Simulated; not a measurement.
**Molecular dynamics of Cu$_{3}$P$_{4}$O$_{16}$**

input.yaml

```yaml
accuracy: low
crystal:
  lattice:
    - [5.475212, 0.0, 0.0]
    - [0.0, 5.475212, 0.0]
    - [0.0, 0.0, 10.605194]
  atoms:
    - { symbol: Cu, position: [-0.01001857, 0.00456564, 0.02477197] }
    - { symbol: P, position: [0.00067561, 0.48050171, 0.10890939] }
    - { symbol: O, position: [0.4039572, 0.77188358, 0.27808982] }
    - { symbol: O, position: [0.22193237, 0.35503221, 0.17788055] }
    - { symbol: O, position: [0.10896289, 0.69521783, 0.02028168] }
    - { symbol: O, position: [0.30138627, 0.12512572, 0.94781182] }
    - { symbol: Cu, position: [0.02974331, 0.05164517, 0.53331735] }
    - { symbol: P, position: [-0.05666948, 0.46131478, 0.65929548] }
    - { symbol: O, position: [0.41118862, 0.69939837, 0.85587602] }
    - { symbol: O, position: [0.09154465, 0.24842808, 0.70499148] }
    - { symbol: O, position: [0.07993125, 0.72299131, 0.66261707] }
    - { symbol: O, position: [0.34496159, 0.05640557, 0.45644737] }
    - { symbol: Cu, position: [0.52050371, 0.47791484, 0.21790929] }
    - { symbol: P, position: [0.55512003, -0.04347869, 0.3721711] }
    - { symbol: O, position: [0.90540584, 0.36599058, 0.52064822] }
    - { symbol: O, position: [0.75635529, 0.86823347, 0.45922257] }
    - { symbol: O, position: [0.64843325, 0.15340318, 0.27625385] }
    - { symbol: O, position: [0.82246545, 0.59288094, 0.20748968] }
    - { symbol: P, position: [0.48784821, -0.06162039, 0.90382504] }
    - { symbol: O, position: [0.8664383, 0.32752186, 0.02340222] }
    - { symbol: O, position: [0.68462347, 0.87641275, 1.0074233] }
    - { symbol: O, position: [0.60541874, 0.00378613, 0.77032054] }
    - { symbol: O, position: [0.71462365, 0.42469711, 0.74994065] }
basis:
  ecutwfc: 420.0
kpoints:
  mp_grid: { grid: [2, 2, 1] }
hamiltonian:
  xc: pbe
scf:
  occupations: { method: fermi_dirac, width: 0.05 }
  lower_state_search: "off"
md:
  timestep: 1
  n_steps: 190
  ensemble: nve
  temperature: 1920.0
  initial_velocities: maxwell_boltzmann
  seed: 853134
```

Launched with:

```bash
$ dft run input.yaml --threads 1 --pin off --max-ram 3072MiB --backend cpu --events-out ev --progress --plain --runs-dir out
```

It goes on from the last frame of an earlier run, with new velocities.

Output, in part (step lines):

```
md step     0: t =     0.00 fs  T =  1920.0 K  F+E_penalty+E_count = -31962.67516614 eV  E_kin = 5.459942 eV  conserved = -31957.21522379 eV  (17 SCF iters)
md step     1: t =     1.00 fs  T =  1859.6 K  F+E_penalty+E_count = -31962.50182931 eV  E_kin = 5.288081 eV  conserved = -31957.21374844 eV  (15 SCF iters)
md step     2: t =     2.00 fs  T =  1792.2 K  F+E_penalty+E_count = -31962.30924087 eV  E_kin = 5.096512 eV  conserved = -31957.21272936 eV  (15 SCF iters)
md step     3: t =     3.00 fs  T =  1722.8 K  F+E_penalty+E_count = -31962.11136120 eV  E_kin = 4.899075 eV  conserved = -31957.21228596 eV  (14 SCF iters)
md step     4: t =     4.00 fs  T =  1653.3 K  F+E_penalty+E_count = -31961.91378395 eV  E_kin = 4.701529 eV  conserved = -31957.21225494 eV  (14 SCF iters)
md step     5: t =     5.00 fs  T =  1583.7 K  F+E_penalty+E_count = -31961.71594558 eV  E_kin = 4.503604 eV  conserved = -31957.21234136 eV  (7 SCF iters)
md step     6: t =     6.00 fs  T =  1513.2 K  F+E_penalty+E_count = -31961.51534984 eV  E_kin = 4.303044 eV  conserved = -31957.21230586 eV  (6 SCF iters)
md step     7: t =     7.00 fs  T =  1441.5 K  F+E_penalty+E_count = -31961.31114663 eV  E_kin = 4.099094 eV  conserved = -31957.21205235 eV  (6 SCF iters)
[... lines left out ...]
md step   190: t =   190.00 fs  T =  1551.7 K  F+E_penalty+E_count = -31961.62633466 eV  E_kin = 4.412583 eV  conserved = -31957.21375152 eV  (13 SCF iters)
```

The steps, from the saved trajectory:

```tsv
time (fs)	T (K)	potential energy less start (eV)	conserved less start (meV/atom)
0.0	1920	0.000	0.00
6.0	1513	1.160	0.13
12.0	1126	2.263	0.27
18.0	1185	2.096	0.22
24.0	1377	1.543	-0.06
30.0	1107	2.318	0.30
36.0	1335	1.664	0.01
42.0	1347	1.631	0.11
48.0	1230	1.969	0.26
54.0	1433	1.389	0.18
60.0	1609	0.883	-0.07
66.0	1328	1.687	0.18
72.0	1336	1.663	0.14
78.0	1558	1.031	0.05
84.0	1647	0.779	0.11
90.0	1600	0.912	0.09
96.0	1458	1.320	0.25
102.0	1540	1.081	-0.05
108.0	1152	2.188	0.22
114.0	1141	2.216	0.05
120.0	1173	2.129	0.15
126.0	1137	2.227	0.04
132.0	1035	2.522	0.23
138.0	1125	2.265	0.17
144.0	1403	1.474	0.17
150.0	1732	0.535	-0.04
156.0	1524	1.128	0.12
162.0	1313	1.729	0.13
168.0	1379	1.538	0.05
174.0	1343	1.642	0.07
180.0	1370	1.567	0.13
186.0	1576	0.981	0.09
```

All steps were run. The conserved energy stayed within 0.35 meV per atom of its start (net change 0.064 meV per atom), so the integration is sound. A run of 0.19 ps of so small a system gives no equilibrium averages. Limits of this set-up: coarse k mesh, odd electron count without spin, low accuracy level.

Mean squared displacements from the first frame to the last, about the centre of mass: Cu 0.44 Å², P 0.16 Å², O 0.27 Å².

Last frame:

```xyz
23
Lattice="5.4752 0.0000 0.0000 0.0000 5.4752 0.0000 0.0000 0.0000 10.6052" Properties=species:S:1:pos:R:3
Cu -0.225 0.054 -0.295
P 0.158 2.736 1.590
O 2.097 4.370 3.084
O 1.410 1.944 2.162
O 0.569 4.003 0.842
O 1.744 0.657 9.605
Cu 0.176 -0.081 5.400
P -0.479 2.358 6.594
O 2.102 3.822 8.713
O 0.496 1.329 7.448
O 0.424 3.573 6.215
O 1.831 0.735 4.886
Cu 2.821 2.702 3.187
P 2.919 -0.043 4.097
O 5.012 1.569 5.191
O 3.975 4.672 4.866
O 3.509 0.961 3.211
O 4.640 3.287 2.565
P 2.881 -0.353 9.283
O 4.912 1.551 0.861
O 3.690 4.724 10.614
O 3.835 0.322 8.369
O 3.970 3.147 7.446
```

The run took 22 min on 1 thread of Intel(R) Xeon(R) Processor @ 2.70GHz, with other jobs on the host, peak memory 0.74 GiB.
